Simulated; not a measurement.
# MgO: interstitial Cu, part 2 of 3

Aim: put interstitial Cu into a supercell of MgO (Fm-3m host), relax it, and see where its spin, its levels and any extra charge sit.

DFT PBE, scalar-relativistic, plane waves, PAW. Earlier steps stand in the parts before.

## (4) The neutral defect

The COD entry's cell or inner coordinates are ideal or old and differ from later refinements, so a difference from it is no clean test against experiment.

Input file input.yaml:

```yaml
crystal:
  lattice:
    - [0.0, 6.3255, 6.3255]
    - [6.3255, 0.0, 6.3255]
    - [6.3255, 6.3255, 0.0]
  atoms:
    - { symbol: Mg, position: [-0.001394035, -0.0017057031, 0.0017017346] }
    - { symbol: Mg, position: [-0.0005487933, -0.0008758647, 0.3353808238] }
    - { symbol: Mg, position: [-0.0005529425, -0.0008538579, 0.6663626614] }
    - { symbol: Mg, position: [-0.0013868179, 0.3344782181, 0.001705749] }
    - { symbol: Mg, position: [-0.0024674985, 0.3338283355, 0.3344970065] }
    - { symbol: Mg, position: [-0.0013788253, 0.3344778365, 0.665509252] }
    - { symbol: Mg, position: [-0.0024529514, 0.6672403411, 0.0010557756] }
    - { symbol: Mg, position: [-0.0024717632, 0.6672567555, 0.33448074] }
    - { symbol: Mg, position: [-0.0005484109, 0.6681397202, 0.6663723881] }
    - { symbol: Mg, position: [0.3347954583, -0.0017390068, 0.0017120411] }
    - { symbol: Mg, position: [0.3341348961, -0.002785419, 0.334497276] }
    - { symbol: Mg, position: [0.3347826098, -0.0016599831, 0.6654797296] }
    - { symbol: Mg, position: [0.3179043064, 0.3175067639, -0.0151472724], spin: 0.2 }
    - { symbol: Mg, position: [0.3179657364, 0.3176824591, 0.3798584924], spin: 0.2 }
    - { symbol: Mg, position: [0.3347895847, 0.3344832439, 0.6655092825] }
    - { symbol: Mg, position: [0.3179184829, 0.7127805219, -0.0152279834], spin: 0.2 }
    - { symbol: Mg, position: [0.3341398077, 0.6672505344, 0.3344773599] }
    - { symbol: Mg, position: [0.3341308526, 0.6672559882, 0.6644403881] }
    - { symbol: Mg, position: [0.6675747298, -0.0027717228, 0.0010436867] }
    - { symbol: Mg, position: [0.6675552069, -0.0027896254, 0.3344828162] }
    - { symbol: Mg, position: [0.6684495914, -0.0008629373, 0.6663656125] }
    - { symbol: Mg, position: [0.7130901923, 0.317598751, -0.015123297], spin: 0.2 }
    - { symbol: Mg, position: [0.667569393, 0.3338193149, 0.3345025994] }
    - { symbol: Mg, position: [0.6675677248, 0.3338355691, 0.6644549125] }
    - { symbol: Mg, position: [0.6675596289, 0.6672436511, 0.0010593813] }
    - { symbol: Mg, position: [0.6666974342, 0.6663898752, 0.3336149714] }
    - { symbol: Mg, position: [0.6675743915, 0.6672616212, 0.6644293749] }
    - { symbol: O, position: [0.1634064479, 0.1630757247, 0.1681375842] }
    - { symbol: O, position: [0.1634244666, 0.1631416302, 0.5056439547] }
    - { symbol: O, position: [0.1666965905, 0.1663877879, 0.8336379676] }
    - { symbol: O, position: [0.1424134072, 0.5078055446, 0.1750751478], spin: 0.2 }
    - { symbol: O, position: [0.1634207443, 0.5008904274, 0.5056764906] }
    - { symbol: O, position: [0.1634202904, 0.5008926271, 0.8303416808] }
    - { symbol: O, position: [0.1634248993, 0.8384240236, 0.1681193711] }
    - { symbol: O, position: [0.1662550725, 0.8331991609, 0.5004289705] }
    - { symbol: O, position: [0.1633983288, 0.8384685714, 0.8303180175] }
    - { symbol: O, position: [0.5081005793, 0.142110743, 0.175054928], spin: 0.2 }
    - { symbol: O, position: [0.5012021659, 0.163116174, 0.5056541474] }
    - { symbol: O, position: [0.5012083682, 0.1630953747, 0.8303197253] }
    - { symbol: O, position: [0.5081131879, 0.5077569874, 0.1750651186], spin: 0.2 }
    - { symbol: O, position: [0.4994204664, 0.4991010421, 0.5008814721] }
    - { symbol: O, position: [0.5081347566, 0.5078840996, 0.8092369796], spin: 0.2 }
    - { symbol: O, position: [0.4994228369, 0.833659217, 0.1663242528] }
    - { symbol: O, position: [0.4994115471, 0.833693732, 0.5008813374] }
    - { symbol: O, position: [0.5012121038, 0.8384489412, 0.8303212075] }
    - { symbol: O, position: [0.8387636337, 0.1630805859, 0.1681427336] }
    - { symbol: O, position: [0.8335115619, 0.1659440306, 0.5004410816] }
    - { symbol: O, position: [0.8387378689, 0.1631292111, 0.8303362184] }
    - { symbol: O, position: [0.8339929734, 0.4990869766, 0.1663290111] }
    - { symbol: O, position: [0.833991576, 0.4991174421, 0.5008823298] }
    - { symbol: O, position: [0.8387556303, 0.5009036466, 0.8303351805] }
    - { symbol: O, position: [0.8339845048, 0.8336720593, 0.1663254277] }
    - { symbol: O, position: [0.8335176769, 0.833200688, 0.5004296083] }
    - { symbol: O, position: [0.8335125469, 0.8332066231, 0.833170554] }
    - { symbol: Cu, position: [0.4167172732, 0.4164194503, 0.0834503823], spin: 0.2 }
magnetization:
  spin_polarized: true
basis:
  ecutwfc: 420
  fft_grid_basis: typed
kpoints:
  mp_grid: { grid: [2, 2, 2] }
hamiltonian:
  xc: pbe
  pseudopotentials: { kind: paw }
scf:
  occupations: { method: gaussian, width: 0.05 }
output:
  forces: true
  stress: false
  eigenvalues: true
  bader: true
  write_density: true
  volumetric_format: npy
  populations: true
```

Launch:

```console
> dft run input.yaml --threads 4 --pin off --max-ram 10240MiB --backend cpu --events-out ev --progress --plain --runs-dir out
```

The program printed:

```text
Warning: RAYON_NUM_THREADS=4 ignored (pool sized by the plan → 4); use --threads N
Engine: dft, x86_64-unknown-linux-gnu
Pseudopotentials: kind: paw
Pseudopotential: Mg, paw, valence charge 10, recommended cutoff 420 eV (normal), Mg.paw
Pseudopotential: O, paw, valence charge 6, recommended cutoff 420 eV (normal), O.paw
Pseudopotential: Cu, paw, valence charge 19, recommended cutoff 420 eV (normal), Cu.paw
Functional definition: PBE
  parameter kappa = 0.804
  parameter beta = 0.06672455060314922
  exchange = pbe_x(kappa = kappa, mu = beta*pi^2/3)
  correlation = pbe_c(beta = beta)
Crystal: 55 atoms, lattice volume = 506.191 Å³
Basis set: ecut = 420 eV, 9841 PW (Γ), exchange–correlation on 120×120×120 points (8 copies of the dense FFT grid, shifted against one another)
Bands: 282, of which v1, the nominal top of the filled ones, is band 226 counted from 1 (225 counted from 0)
Symmetry: 1 space group operations
Space group: P1 (ITA 1), of the structure as read, at distance tolerance 8.0e-5 Å
Magnetic group: BNS 1.1 (UNI 1), of the structure as read, at distance tolerance 8.0e-5 Å
k-points: 8
Non-local potential: Mg, projectors of the file, l = 0: 3, l = 1: 2, l = 2: 1
Non-local potential: O, projectors of the file, l = 0: 2, l = 1: 2, l = 2: 1
Non-local potential: Cu, projectors of the file, l = 0: 3, l = 1: 2, l = 2: 3, l = 3: 1
PAW form: soft (Blöchl's): semilocal exchange-correlation on the pseudo side does not see the compensation charge
PAW one-centre angular grid: Mg, 110 points (default); XC on 64 Gauss nodes
PAW one-centre angular grid: O, 110 points (default); XC on 64 Gauss nodes
PAW one-centre angular grid: Cu, 590 points (default); XC on 64 Gauss nodes
Initial density: superposition of atomic densities (chi_scale 0.1, normalization cell, long waves kept (reshape's long-wave potential 0.25 eV rms))
Starting moments: Σ|m| = 1.8 μB on 9 of 55 sites
Initial wavefunctions: pseudopotential atomic-orbital guess
Functional: x = pbe(κ = 0.804, μ = 0.2195149727645171), c = pbe(β = 0.06672455060314922)
SCF iter   1: F=—  HF=-73958.609048 eV  |F-HF|=—  |Δ(HF+E_count)|=         —  Δρ=4.20e-2 (↑3.48e-2 ↓4.20e-2)  dr2=1.75e1  dr2_m=4.94e-1  M=0.280 μB ∫|m|=0.319 μB  β_m=0.30  ethr=3.10e-3  ⟨swp⟩=5.9  Hψ=16748  notcnv=0  defer=128
preconditioner: auto → Resta (q_TF=auto, 2.676 Å⁻¹)  ε∞=3.5  [insulator: Δε(μ)=0.135 eV  Ē_g=15.601 eV  σ=0.050 eV  W_gap=0.53  n_scr=168 (ndim 8)  ℏωp=24.9 eV  f_vac=0.000  D(μ)=6.55/eV (n_scr^D=26)  ε∞_Penn≈3.5]
spin=Collinear: Resta preconditioning applied to the charge; magnetization (m = ρ↑ − ρ↓) channel mixes plain (no charge-response kernel on spin).
SCF iter   2: F=—  HF=-73956.569020 eV  |F-HF|=—  |Δ(HF+E_count)|=    2.04e0  Δρ=2.78e-2 (↑2.42e-2 ↓2.78e-2)  dr2=7.92e0  dr2_m=2.55e-1  M=0.250 μB ∫|m|=0.277 μB  β_m=0.30  ethr=3.10e-3  ⟨swp⟩=2.0  Hψ=5737  notcnv=0  defer=813
preconditioner: auto → Kerker (q_TF=auto, 2.676 Å⁻¹)  [metal: Δε(μ)=0.000 eV  Ē_g=15.574 eV  σ=0.050 eV  W_gap=0.00  n_scr=168 (ndim 8)  ℏωp=24.9 eV  f_vac=0.000  D(μ)=5.72/eV (n_scr^D=26)]
spin=Collinear: Kerker preconditioning applied to the charge; magnetization (m = ρ↑ − ρ↓) channel mixes plain (no charge-response kernel on spin).
[... 6 lines left out ...]
spin-set hold released at iteration 7 (site moments contracting): the magnetisation degrees of freedom join the quasi-Newton model from the next iteration; the mixer history was flushed
[... 2 lines left out ...]
spin=Collinear: Resta preconditioning applied to the charge; magnetization (m = ρ↑ − ρ↓) channel mixes plain (no charge-response kernel on spin).
[... 8 lines left out ...]
SCF iter  17: F=—  HF=-73956.665410 eV  |F-HF|=—  |Δ(HF+E_count)|=   4.69e-7  Δρ=2.92e-6 (↑2.92e-6 ↓2.61e-6)  dr2=4.93e-8  dr2_m=1.99e-8  M=0.132 μB ∫|m|=0.140 μB  β_m=0.89  ethr=2.22e-11  ⟨swp⟩=9.9  Hψ=26748  notcnv=0
SCF iter  18: F=—  HF=-73956.665410 eV  |F-HF|=—  |Δ(HF+E_count)|=   1.66e-7  Δρ=1.24e-6 (↑6.64e-7 ↓1.24e-6)  dr2=8.35e-9  dr2_m=1.75e-9  M=0.128 μB ∫|m|=0.137 μB  β_m=0.86  ethr=1.09e-11  ⟨swp⟩=5.0  Hψ=15988  notcnv=0
SCF iter  19: F=-73956.665410 eV  HF=-73956.665410 eV  |F-HF|=9.02e-10  |Δ(HF+E_count)|=   6.69e-9  Δρ=4.72e-7 (↑4.72e-7 ↓3.63e-7)  dr2=1.43e-9  dr2_m=4.02e-10  M=0.128 μB ∫|m|=0.136 μB  ethr=1.85e-12  ⟨swp⟩=3.5  Hψ=10773  notcnv=0
SCF 1 converged in 19 iterations: F = -73956.665410 eV  dr2 = 1.43e-9
SCF converged after 19 iterations
Magnetization: 0.1278 μB (225.5639 up, 225.4361 down)
Absolute magnetization: 0.1360 μB (∫|ρ↑−ρ↓|, with the PAW one-centre terms)
Spin contamination: 0.0001 ħ² per cell (⟨S²⟩ above its minimum at these occupations)
Per-site moments (μB) at R_I (Å): [(0.00017537701450955512, 0.8590852918321348), (0.0001229416030700235, 0.8556831636194703), (0.0001231362190463946, 0.8556818978788243), (0.00017536722519013613, 0.859054823407414), (0.00029295502793908243, 0.8337166725835198), (0.00017530761362333295, 0.8591187517522955), (0.0002931702903589972, 0.833795324026118), (0.0002928611936793704, 0.8337120919749229), (0.00012310304788758027, 0.8557478836922), (0.00017532485640571203, 0.8590745772615113), (0.0002930465569546239, 0.8337232063361141), (0.0001752448309499953, 0.8590878519503763), (0.0017929804471956935, 0.8130637924029465), (0.0017918860238039368, 0.8132545062636725), (0.00017523753223197772, 0.8590982918764138), (0.0017934316401248397, 0.8131457582923284), (0.00029316181334292324, 0.8338342542064108), (0.00029310489106736776, 0.8335798621778966), (0.00029325429625660275, 0.8338132149089073), (0.00029302570898172184, 0.8337784852889951), (0.00012301523174719058, 0.8556975071259408), (0.001793484307956295, 0.813079523525164), (0.0002931008147972412, 0.8337957030042414), (0.0002932028329109766, 0.8336653000596258), (0.0002933810346684571, 0.8339098089028781), (0.0001310608328303594, 0.8729608693631266), (0.00029306998621560486, 0.8336226057108211), (0.0009884133286949682, 0.8130637924029465), (0.0009877025529564857, 0.8134288563348181), (0.0005782008049947744, 0.877127117722879), (0.007292684528245928, 0.8264569507282016), (0.0009871651271293647, 0.8132545062636725), (0.0009896901506307098, 0.8132677596273304), (0.0009884738239397458, 0.8132392788468011), (0.00046456606823726905, 0.8658971451556288), (0.0009891484576534178, 0.813170547253763), (0.007293568349874227, 0.8264714790255969), (0.000987451551569198, 0.8132825559708827), (0.000989632878175125, 0.8131094254907875), (0.007287408465167483, 0.8265904245161474), (0.0009631186600827196, 0.8590982918764138), (0.00731344387504057, 0.8261841881502543), (0.0009622245591323845, 0.8590745772615113), (0.0009634545791824033, 0.8590878519503763), (0.0009892628451315245, 0.8131457582923284), (0.0009881505131301455, 0.813079523525164), (0.0004645126484986725, 0.8659102390126685), (0.0009897398112606358, 0.8132914873833923), (0.0009619271604236947, 0.859054823407414), (0.0009629763614029976, 0.8591187517522955), (0.0009892064151566168, 0.8131706706450649), (0.000962122504683984, 0.8590852918321348), (0.0004645267814338553, 0.8659101247211689), (0.00046455854384801985, 0.8659310450153651), (0.002759449583728571, 0.8261841881502543)]
Free energy (F): -73956.665410 eV
Harris-Foulkes:  -73956.665410 eV  (|F-HF|=9.02e-10)
Internal energy: -73956.655110 eV  (E = F + TS)
E sigma→0 (E₀):  -73956.660260 eV
Entropy (-TS):   -0.010300 eV (-0.187 meV/atom)
Fermi energy:    13.930168 eV
--- Per-component energies (eV) ---
  E_band       = -8186.520825
  E_kinetic    = 7232.983533
  E_local      = -48600.082094  (includes V_loc(G=0)·N_el)
  E_nonlocal   = 4262.912605
  E_hartree    = 17418.412314
  E_xc         = -2939.696913
  E_vxc        = -3768.806678  (∫ρ·V_xc dr)
  E_paw        = -13821.124040  (= ΣΔE_a)
  E_vpaw       = -2150.421351  (= ΣTr[D̂ρ^β])
  E_aug_tail   = 0.068106  (compensation charges beyond the density's cutoff)
  E_ewald      = -37510.128622
  E_smearing   = -0.010300  (= −TS)
  E_closure    = -0.000000  (closes the sum)
  Σ components = -73956.665410   (vs F -73956.665410, Δ=0.00e0)
--- Forces (eV/Å), atoms counted from 1 ---
  atom   1  Mg     0.00057522     0.00049107     0.00826313
  atom   2  Mg    -0.00684710    -0.00735140     0.00645555
  atom   3  Mg     0.00668725     0.00599069     0.00634229
  atom   4  Mg    -0.00802397     0.00044351    -0.00036342
  atom   5  Mg    -0.00418261     0.00259405     0.00384369
  atom   6  Mg     0.00058753     0.00822234     0.00066733
  atom   7  Mg    -0.00307964     0.00394271     0.00271175
  atom   8  Mg    -0.00411321     0.00349722     0.00365766
  atom   9  Mg    -0.00673206     0.00613198    -0.00689475
  atom  10  Mg     0.00049395    -0.00855404     0.00063633
  atom  11  Mg     0.00267844    -0.00423319     0.00419215
  atom  12  Mg     0.00860363     0.00098170     0.00009186
  atom  13  Mg     0.00061780    -0.00234236     0.00072274
  atom  14  Mg    -0.00048292    -0.00014784    -0.00232429
  atom  15  Mg    -0.00023056     0.00020576    -0.00834311
  atom  16  Mg     0.00118941     0.00117180    -0.00145574
  atom  17  Mg    -0.00467086    -0.00341973    -0.00344577
  atom  18  Mg     0.00291393     0.00381787    -0.00320918
  atom  19  Mg     0.00433567    -0.00339439     0.00233554
  atom  20  Mg     0.00370600    -0.00393241     0.00433941
  atom  21  Mg     0.00625495    -0.00677236    -0.00636335
  atom  22  Mg    -0.00067844    -0.00214096    -0.00123133
  atom  23  Mg    -0.00407286    -0.00419634    -0.00330885
  atom  24  Mg     0.00394861     0.00253235    -0.00368756
  atom  25  Mg    -0.00329606    -0.00301614    -0.00423875
  atom  26  Mg    -0.00056913    -0.00001601     0.00008758
  atom  27  Mg     0.00356227     0.00338634    -0.00390988
  atom  28  O      0.00804676     0.00821294    -0.00400496
  atom  29  O     -0.00775605    -0.00676551    -0.00384728
  atom  30  O     -0.00132146    -0.00123350    -0.00023118
  atom  31  O     -0.00000906    -0.00043764     0.00015143
  atom  32  O      0.00397049    -0.00808509     0.00837986
  atom  33  O      0.00700072    -0.00356221     0.00719841
  atom  34  O      0.00402915     0.00759321    -0.00722076
  atom  35  O      0.00439387    -0.00374054    -0.00374226
  atom  36  O     -0.00787288    -0.00363941    -0.00699793
  atom  37  O     -0.00096185     0.00074959    -0.00001528
  atom  38  O     -0.00751830     0.00424871     0.00778676
  atom  39  O     -0.00386046     0.00830420     0.00762774
  atom  40  O      0.00053558     0.00057333     0.00125859
  atom  41  O      0.00072967     0.00005507     0.00245453
  atom  42  O     -0.00070507    -0.00008070     0.00106133
  atom  43  O      0.00040278     0.00227245    -0.00027248
  atom  44  O     -0.00262338     0.00003459    -0.00052138
  atom  45  O     -0.00756979     0.00732914     0.00406031
  atom  46  O      0.00797938     0.00429172    -0.00714551
  atom  47  O     -0.00426945     0.00428688    -0.00376403
  atom  48  O     -0.00402974    -0.00649462    -0.00716496
  atom  49  O      0.00317023    -0.00037913     0.00004908
  atom  50  O      0.00023458    -0.00207045    -0.00071170
  atom  51  O      0.00725246    -0.00714927     0.00404455
  atom  52  O      0.00014711    -0.00019480    -0.00233167
  atom  53  O      0.00419857     0.00394637     0.00402985
  atom  54  O     -0.00420450    -0.00356745     0.00401077
  atom  55  Cu     0.00143558     0.00161685     0.00028201
  max |Σ_I F_I| component: 6.94e-6 eV/Å
--- Band table (eV; the first three rows and the last of 16) ---
[... 4 lines left out ...]
--- Löwdin populations: 55 sites ---
  site symbol       q [e]    m [muB]
     0     Mg      8.4748     0.0006
     1     Mg      8.4615     0.0002
     2     Mg      8.4615     0.0002
     3     Mg      8.4748     0.0006
     4     Mg      8.4710     0.0011
     5     Mg      8.4748     0.0006
     6     Mg      8.4711     0.0011
     7     Mg      8.4710     0.0011
     8     Mg      8.4615     0.0002
     9     Mg      8.4748     0.0006
    10     Mg      8.4711     0.0011
    11     Mg      8.4748     0.0006
    12     Mg      8.5143     0.0054
    13     Mg      8.5142     0.0054
    14     Mg      8.4748     0.0006
    15     Mg      8.5143     0.0054
    16     Mg      8.4711     0.0011
    17     Mg      8.4711     0.0011
    18     Mg      8.4711     0.0011
    19     Mg      8.4711     0.0011
    20     Mg      8.4615     0.0002
    21     Mg      8.5143     0.0054
    22     Mg      8.4711     0.0011
    23     Mg      8.4711     0.0011
    24     Mg      8.4711     0.0011
    25     Mg      8.4730     0.0006
    26     Mg      8.4710     0.0011
    27      O      7.3986     0.0013
    28      O      7.3986     0.0013
    29      O      7.3857     0.0007
    30      O      7.3367     0.0079
    31      O      7.3986     0.0013
    32      O      7.3986     0.0013
    33      O      7.3986     0.0013
    34      O      7.3949     0.0006
    35      O      7.3986     0.0013
    36      O      7.3367     0.0079
    37      O      7.3986     0.0013
    38      O      7.3986     0.0013
    39      O      7.3367     0.0079
    40      O      7.3957     0.0011
    41      O      7.3366     0.0079
    42      O      7.3957     0.0011
    43      O      7.3957     0.0011
    44      O      7.3986     0.0013
    45      O      7.3986     0.0013
    46      O      7.3949     0.0006
    47      O      7.3986     0.0013
    48      O      7.3957     0.0011
    49      O      7.3957     0.0011
    50      O      7.3986     0.0013
    51      O      7.3957     0.0011
    52      O      7.3949     0.0006
    53      O      7.3949     0.0006
    54     Cu     18.6026     0.0276
  spilling = 0.008982 (of n_electrons = 451.000000)
--- Bader charges: 55 sites ---
  site symbol  charge [e]  shift [e]    m [muB]
     0     Mg      1.7073     0.0044     0.0003
     1     Mg      1.7161     0.0047     0.0002
     2     Mg      1.7161     0.0047     0.0002
     3     Mg      1.7073     0.0044     0.0003
     4     Mg      1.7122     0.0045     0.0005
     5     Mg      1.7073     0.0044     0.0003
     6     Mg      1.7122     0.0045     0.0005
     7     Mg      1.7122     0.0045     0.0005
     8     Mg      1.7161     0.0047     0.0002
     9     Mg      1.7073     0.0044     0.0003
    10     Mg      1.7122     0.0045     0.0005
    11     Mg      1.7073     0.0044     0.0003
    12     Mg      1.6644     0.0051     0.0030
    13     Mg      1.6646     0.0051     0.0030
    14     Mg      1.7073     0.0044     0.0003
    15     Mg      1.6644     0.0051     0.0030
    16     Mg      1.7122     0.0045     0.0005
    17     Mg      1.7122     0.0045     0.0005
    18     Mg      1.7122     0.0045     0.0005
    19     Mg      1.7122     0.0045     0.0005
    20     Mg      1.7161     0.0047     0.0002
    21     Mg      1.6644     0.0051     0.0030
    22     Mg      1.7122     0.0045     0.0005
    23     Mg      1.7122     0.0045     0.0005
    24     Mg      1.7122     0.0045     0.0005
    25     Mg      1.7133     0.0043     0.0002
    26     Mg      1.7122     0.0045     0.0005
    27      O     -1.7283     0.0050     0.0021
    28      O     -1.7283     0.0050     0.0021
    29      O     -1.7176     0.0038     0.0012
    30      O     -1.6082     0.0045     0.0114
    31      O     -1.7283     0.0050     0.0021
    32      O     -1.7284     0.0050     0.0021
    33      O     -1.7283     0.0050     0.0021
    34      O     -1.7186     0.0043     0.0006
    35      O     -1.7283     0.0050     0.0021
    36      O     -1.6082     0.0045     0.0114
    37      O     -1.7283     0.0050     0.0021
    38      O     -1.7284     0.0050     0.0021
    39      O     -1.6083     0.0045     0.0114
    40      O     -1.7222     0.0045     0.0018
    41      O     -1.6080     0.0045     0.0114
    42      O     -1.7223     0.0045     0.0018
    43      O     -1.7223     0.0045     0.0018
    44      O     -1.7284     0.0050     0.0021
    45      O     -1.7283     0.0050     0.0021
    46      O     -1.7186     0.0043     0.0006
    47      O     -1.7284     0.0050     0.0021
    48      O     -1.7223     0.0045     0.0018
    49      O     -1.7223     0.0045     0.0018
    50      O     -1.7283     0.0050     0.0021
    51      O     -1.7223     0.0045     0.0018
    52      O     -1.7185     0.0043     0.0006
    53      O     -1.7186     0.0043     0.0006
    54     Cu      0.0723     0.0025     0.0231
  estimated error of the sums over rays = 4.6e-4 e
```

It took 1.9 min on 4 threads of Intel Xeon 6975P-C (Granite Rapids), shared host; peak memory 3.5 GiB.

Density of the defect cell less that of the perfect one in a lattice plane of the grid's cell (edges 8.95 and 8.95 Å, at 0.416 of the third edge), which holds Cu.

Values in e/Å³, 12 rows by 12 columns:
```
-0.01  0.02 -0.04  0.03 -0.22 -0.09 -0.39 -0.11 -0.25  0.03 -0.04  0.02
 0.01  0.01  0.10 -0.04 -0.01  0.00 -0.13 -0.12  0.00 -0.01 -0.06  0.09
 0.01  0.00  0.01  0.02  0.00  0.01  0.04  0.13  0.03  0.00  0.00  0.02
 0.00  0.01  0.01  0.00  0.09  0.01  0.01  0.00  0.00  0.00  0.01  0.06
 0.05  0.02  0.10  0.02  0.05  0.02  0.04  0.00  0.06  0.00  0.04  0.02
 0.01  0.00 -0.06 -0.04  0.00  0.01  0.04  0.01  0.00  0.00  0.01  0.03
 0.00  0.00 -0.01  0.03  0.00  0.00  0.00  0.00  0.00  0.00  0.00  0.00
 0.00  0.03  0.00 -0.25 -0.38  0.00  0.03  0.00  0.10  0.00  0.00  0.07
 0.00  0.13 -0.11 -0.11 -0.23 -0.08 -0.09  0.12  0.00  0.00  0.01  0.01
 0.00  0.04 -0.13 -0.39  1.46  1.56 -0.45 -0.10  0.03  0.00  0.04  0.04
 0.01  0.01  0.00 -0.10  1.51 50.61  1.56 -0.08  0.00  0.00  0.01  0.02
 0.09  0.00 -0.01 -0.22 -0.41  1.51  1.46 -0.23 -0.38  0.00  0.00  0.06
```
Columns run along the first of these edges and rows up along the second, over one cell in 12 and 12 even steps from the bottom left corner. Atoms in the plane (fractional): Cu at (0.42, 0.08).

[end of part 2 of 3]
